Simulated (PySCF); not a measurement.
**BiMe2Cl (C2H6BiCl): fields and orbitals**

Aim: take BiMe2Cl (C2H6BiCl) and localise its valence orbitals and analyse its density (charges, bond critical points, surface potential).

Program: PySCF 2.14.0. Level of theory: levels as typed in each script, gas phase, geometry from GFN2-xTB. These are calculated values, not measurements.

### 1 The starting structure

10 atoms, charge 0, spin multiplicity 1.

Bond lengths: Bi1–C2 2.259 Å, Bi1–C6 2.258 Å, Bi1–Cl10 2.506 Å, C2–H3 1.082 Å, C2–H4 1.079 Å, C2–H5 1.081 Å, C6–H7 1.081 Å, C6–H8 1.079 Å, C6–H9 1.082 Å. Angles: C2–Bi1–C6 91.2°, C2–Bi1–Cl10 92.6°, C6–Bi1–Cl10 92.6°, Bi1–C2–H3 109.3°, Bi1–C2–H4 108.5°, Bi1–C2–H5 110.5°, H3–C2–H4 109.4°, H3–C2–H5 109.7°, H4–C2–H5 109.4°, Bi1–C6–H7 110.2°, Bi1–C6–H8 108.7°, Bi1–C6–H9 109.5°, H7–C6–H8 109.4°, H7–C6–H9 109.6°, H8–C6–H9 109.5°.

Coordinates:

```mol
C2H6BiCl
  3D, bonds by distance, orders not assigned

 10  9  0  0  0  0  0  0  0  0999 V2000
   -0.2750    0.0000   -0.3278 Bi  0  0
   -0.7492   -1.6126    1.1808 C   0  0
   -1.7919   -1.5463    1.4600 H   0  0
   -0.1335   -1.4568    2.0531 H   0  0
   -0.5450   -2.5899    0.7669 H   0  0
   -0.7455    1.6138    1.1803 C   0  0
   -0.3714    2.5670    0.8348 H   0  0
   -0.2720    1.3610    2.1165 H   0  0
   -1.8163    1.6741    1.3219 H   0  0
    2.1599   -0.0011    0.2642 Cl  0  0
  1  2  8  0
  1  6  8  0
  1 10  8  0
  2  3  8  0
  2  4  8  0
  2  5  8  0
  6  7  8  0
  6  8  8  0
  6  9  8  0
M  END
```

### 2 Localised orbitals (wB97X/def2-svp)

Input file input.py:

```python
import numpy as np
from pyscf import gto, scf, dft, lo
from pyscf.data.elements import chemcore

def solve(mol, dm0=None, hcore=None):
    mf = (dft.UKS if mol.spin else dft.RKS)(mol, xc='wb97x')
    mf.grids.level = 3
    mf = mf.density_fit(auxbasis='def2-universal-jkfit')
    mf.conv_tol, mf.max_cycle = 1e-8, 80
    if hcore is not None:
        mf.get_hcore = lambda *args: hcore
    mf.kernel(dm0)
    if not mf.converged:
        mf = mf.newton().run(mf.mo_coeff, mf.mo_occ, max_cycle=30)
    assert mf.converged, 'SCF not converged'
    return mf

mol = gto.M(atom='''
Bi    -0.27495     0.00003    -0.32784
C     -0.74917    -1.61257     1.18078
H     -1.79194    -1.54632     1.46001
H     -0.13346    -1.45678     2.05311
H     -0.54502    -2.58993     0.76686
C     -0.74548     1.61383     1.18031
H     -0.37144     2.56700     0.83478
H     -0.27195     1.36098     2.11646
H     -1.81633     1.67410     1.32190
Cl     2.15992    -0.00114     0.26418
''', basis='def2-svp', ecp={'Bi': 'def2-svp'}, charge=0, spin=0, verbose=4)
mf = solve(mol)
occ_all = mf.mo_coeff[:, mf.mo_occ > 0]
occ = occ_all[:, chemcore(mol):]
pm = lo.PM(mol, occ, pop_method='meta_lowdin')
loc = pm.kernel()
for _ in range(5):
    new, stable = pm.stability_jacobi(return_status=True)
    if stable:
        break
    loc = pm.kernel(new)
fock, s = mf.get_fock(), mf.get_ovlp()
ortho = lo.orth_ao(mol, 'meta_lowdin')
labels = mol.ao_labels(fmt=None)
vir = loc[:, :0]
both = np.hstack([loc, vir])
p = (ortho.T @ s @ both) ** 2
pop = np.array([p[[l[0] == a for l in labels]].sum(0) for a in range(mol.natm)])
spd = np.array([[p[[l[0] == a and l[2][-1] == k for l in labels]].sum(0) for k in 'spd'] for a in range(mol.natm)])
eps = np.einsum('pi,pq,qi->i', both, fock, both)
for i in np.argsort(eps):
    top = np.argsort(-pop[:, i])[:3]
    print('%3d %s %9.4f Eh ' % (i + 1, 'occ' if i < loc.shape[1] else 'vir', eps[i]), '  '.join('%s%d %.3f' % (mol.atom_symbol(a), a + 1, pop[a, i]) for a in top))
np.savez('result.npz', c=both, nocc=loc.shape[1], pop=pop, spd=spd, eps=eps, e=mf.e_tot)
```

Started as:

```
OMP_NUM_THREADS=1 python input.py
```

Output:

```text
[ENV] PYSCF_TMPDIR <dir>
[ENV] PYSCF_MAX_MEMORY 1375
[INPUT] verbose = 4
[INPUT] num. atoms = 10
[INPUT] num. electrons = 58
[INPUT] charge = 0
[INPUT] spin (= nelec alpha-beta = 2S) = 0
[INPUT] symmetry False subgroup None
[INPUT] Mole.unit = angstrom
[INPUT] Symbol           X                Y                Z      unit          X                Y                Z       unit  Magmom
[INPUT]  1 Bi    -0.274950000000   0.000030000000  -0.327840000000 AA   -0.519580197949   0.000056691784  -0.619527812677 Bohr   0.0
[INPUT]  2 C     -0.749170000000  -1.612570000000   1.180780000000 AA   -1.415726120740  -3.047315656690   2.231350813364 Bohr   0.0
[INPUT]  3 H     -1.791940000000  -1.546320000000   1.460010000000 AA   -3.386275831653  -2.922121300937   2.759019039126 Bohr   0.0
[INPUT]  4 H     -0.133460000000  -1.456780000000   2.053110000000 AA   -0.252202848584  -2.752915223744   3.879815603606 Bohr   0.0
[INPUT]  5 H     -0.545020000000  -2.589930000000   0.766860000000 AA   -1.029938532410  -4.894258381795   1.449155375884 Bohr   0.0
[INPUT]  6 C     -0.745480000000   1.613830000000   1.180310000000 AA   -1.408753031341   3.049696711607   2.230462642085 Bohr   0.0
[INPUT]  7 H     -0.371440000000   2.567000000000   0.834780000000 AA   -0.701919871708   4.850926961759   1.577505574264 Bohr   0.0
[INPUT]  8 H     -0.271950000000   1.360980000000   2.116460000000 AA   -0.513911019575   2.571879461011   3.999529753597 Bohr   0.0
[INPUT]  9 H     -1.816330000000   1.674100000000   1.321900000000 AA   -3.432366251831   3.163590505134   2.498028964063 Bohr   0.0
[INPUT] 10 Cl     2.159920000000  -0.001140000000   0.264180000000 AA    4.081657250971  -0.002154287782   0.499227847588 Bohr   0.0

nuclear repulsion = 250.840527634357
number of shells = 48
number of NR pGTOs = 187
number of NR cGTOs = 102
basis = def2-svp
ecp = {'Bi': 'def2-svp'}

******** <class 'pyscf.df.df_jk.DFRKS'> ********
method = DFRKS
initial guess = minao
damping factor = 0
level_shift factor = 0
DIIS = <class 'pyscf.scf.diis.CDIIS'>
diis_start_cycle = 1
diis_space = 8
diis_damp = 0
SCF conv_tol = 1e-08
SCF conv_tol_grad = None
SCF max_cycles = 80
direct_scf = False
XC library pyscf.dft.libxc version 7.0.0
    S. Lehtola, C. Steigemann, M. J.T. Oliveira, and M. A.L. Marques.,  SoftwareX 7, 1–5 (2018)
XC functionals = wb97x
    J.-D. Chai and M. Head-Gordon.,  J. Chem. Phys. 128, 084106 (2008)
radial grids:
    Treutler-Ahlrichs [JCP 102, 346 (1995); DOI:10.1063/1.469408] (M4) radial grids

becke partition: Becke, JCP 88, 2547 (1988); DOI:10.1063/1.454033
pruning grids: <function nwchem_prune at 0xe62b281ff600>
grids dens level: 3
symmetrized grids: False
atomic radii adjust function: <function treutler_atomic_radii_adjust at 0xe62b28238540>
small_rho_cutoff = 0
Set gradient conv threshold to 0.0001
Initial guess from minao.
tot grids = 129408
******** <class 'pyscf.df.df.DF'> ********
auxbasis = def2-universal-jkfit
******** <class 'pyscf.df.df.DF'> ********
auxbasis = auxmol.basis = def2-universal-jkfit
init E= -727.660630430288
  HOMO = -0.735446235271035  LUMO = -0.60373381685671  gap/eV = 3.58408
cycle= 1 E= -753.447282716572  delta_E= -25.8  |g|= 1.84  |ddm|= 13.1
  HOMO = -0.0622629947917588  LUMO = 0.126497019528556  gap/eV = 5.13642
cycle= 2 E= -754.057593682403  delta_E= -0.61  |g|=  1.4  |ddm|= 5.94
  HOMO = -0.293986274493923  LUMO = 0.0481027593428193  gap/eV = 9.30872
cycle= 3 E= -754.489769240172  delta_E= -0.432  |g|= 0.0985  |ddm|= 1.96
  HOMO = -0.342493201817832  LUMO = 0.02108210706561  gap/eV = 9.89339
cycle= 4 E= -754.492285953576  delta_E= -0.00252  |g|= 0.0518  |ddm|= 0.186
  HOMO = -0.338684869466594  LUMO = 0.0233874991050168  gap/eV = 9.85249
cycle= 5 E= -754.493004148987  delta_E= -0.000718  |g|= 0.011  |ddm|= 0.0607
  HOMO = -0.339059048567496  LUMO = 0.02399730287161  gap/eV = 9.87927
cycle= 6 E= -754.493059931845  delta_E= -5.58e-05  |g|= 0.00354  |ddm|= 0.0214
  HOMO = -0.339290156292073  LUMO = 0.0237581498961902  gap/eV = 9.87905
cycle= 7 E= -754.493065582679  delta_E= -5.65e-06  |g|= 0.000862  |ddm|= 0.00782
  HOMO = -0.339345909739257  LUMO = 0.0236866897135923  gap/eV = 9.87862
cycle= 8 E= -754.493066060946  delta_E= -4.78e-07  |g|= 0.000201  |ddm|= 0.00281
  HOMO = -0.339366846002048  LUMO = 0.0236735100555698  gap/eV = 9.87883
cycle= 9 E= -754.493066095108  delta_E= -3.42e-08  |g|= 5.63e-05  |ddm|= 0.000717
  HOMO = -0.339365533788365  LUMO = 0.0236753793481985  gap/eV = 9.87885
cycle= 10 E= -754.493066097707  delta_E= -2.6e-09  |g|= 1.14e-05  |ddm|= 0.000211
  HOMO = -0.33936676068137  LUMO = 0.0236738592909101  gap/eV = 9.87884
Extra cycle  E= -754.493066097844  delta_E= -1.37e-10  |g|= 5.08e-06  |ddm|= 4.11e-05
converged SCF energy = -754.493066097844

******** <class 'pyscf.lo.pipek.PipekMezey'> ********
conv_tol = 1e-06
conv_tol_grad = None
max_cycle = 100
max_stepsize = 0.05
max_iters = 20
kf_interval = 5
kf_trust_region = 5
ah_start_tol = 1000000000.0
ah_start_cycle = 1
ah_level_shift = 0
ah_conv_tol = 1e-12
ah_lindep = 1e-14
ah_max_cycle = 40
ah_trust_region = 3
init_guess = atomic
algorithm = ciah
pop_method = meta_lowdin
exponent = 2
Set conv_tol_grad to 0.000316228
Init f(x)= 13.095207484048  |g|= 0.579415
macro= 1  f(x)= 13.698407043926  delta_f= 0.6032  |g|= 0.573151  4 KF 21 Hx
macro= 2  f(x)= 13.845445410421  delta_f= 0.147038  |g|= 0.374009  3 KF 21 Hx
macro= 3  f(x)= 13.901758871353  delta_f= 0.0563135  |g|= 0.0426389  4 KF 26 Hx
macro= 4  f(x)= 13.902286324388  delta_f= 0.000527453  |g|= 0.0196306  4 KF 24 Hx
macro= 5  f(x)= 13.902453260119  delta_f= 0.000166936  |g|= 0.00743395  2 KF 10 Hx
macro= 6  f(x)= 13.902462418603  delta_f= 9.15848e-06  |g|= 0.000276687  3 KF 15 Hx
macro= 7  f(x)= 13.902525824565  delta_f= 6.3406e-05  |g|= 0.000455004  4 KF 18 Hx
macro= 8  f(x)= 13.902541884742  delta_f= 1.60602e-05  |g|= 0.000300859  2 KF 11 Hx
macro= 9  f(x)= 13.902549577363  delta_f= 7.69262e-06  |g|= 0.000252553  1 KF 3 Hx
macro= 10  f(x)= 13.902549784145  delta_f= 2.06782e-07  |g|= 6.40111e-05  1 KF 1 Hx
macro X = 10  f(x)= 13.902549784145  |g|= 6.40111e-05  20 intor 28 KF 150 Hx
PipekMezey is stable in the Jacobi stability analysis
  2 occ   -1.1706 Eh  Bi1 0.975  C6 0.017  Cl10 0.004
  5 occ   -1.1657 Eh  Bi1 0.953  C6 0.020  C2 0.020
  3 occ   -1.1644 Eh  Bi1 0.975  C2 0.017  Cl10 0.004
  4 occ   -1.1398 Eh  Bi1 0.994  C2 0.002  C6 0.002
  1 occ   -1.0602 Eh  Bi1 0.981  Cl10 0.017  C6 0.001
  6 occ   -0.8342 Eh  Cl10 0.998  Bi1 0.001  C6 0.000
  9 occ   -0.7720 Eh  Bi1 0.980  C6 0.009  C2 0.009
 12 occ   -0.6114 Eh  C6 0.552  H9 0.444  Bi1 0.003
  7 occ   -0.6112 Eh  C2 0.552  H3 0.444  Bi1 0.003
  8 occ   -0.6082 Eh  C2 0.556  H5 0.441  Bi1 0.002
 11 occ   -0.6078 Eh  C6 0.557  H7 0.440  Bi1 0.003
 13 occ   -0.6058 Eh  C6 0.560  H8 0.436  Bi1 0.003
 10 occ   -0.6056 Eh  C2 0.561  H4 0.435  Bi1 0.003
 14 occ   -0.4737 Eh  Cl10 0.891  Bi1 0.102  C6 0.002
 18 occ   -0.4715 Eh  C6 0.816  Bi1 0.176  C2 0.003
 17 occ   -0.4714 Eh  C2 0.816  Bi1 0.177  C6 0.003
 16 occ   -0.4100 Eh  Cl10 0.992  Bi1 0.006  H4 0.001
 15 occ   -0.3890 Eh  Cl10 0.991  Bi1 0.007  C6 0.001
```

It took 15 s on 1 thread of Arm Neoverse V1, shared host; peak memory 0.47 GiB.

(Continued in part 2 of 2.)
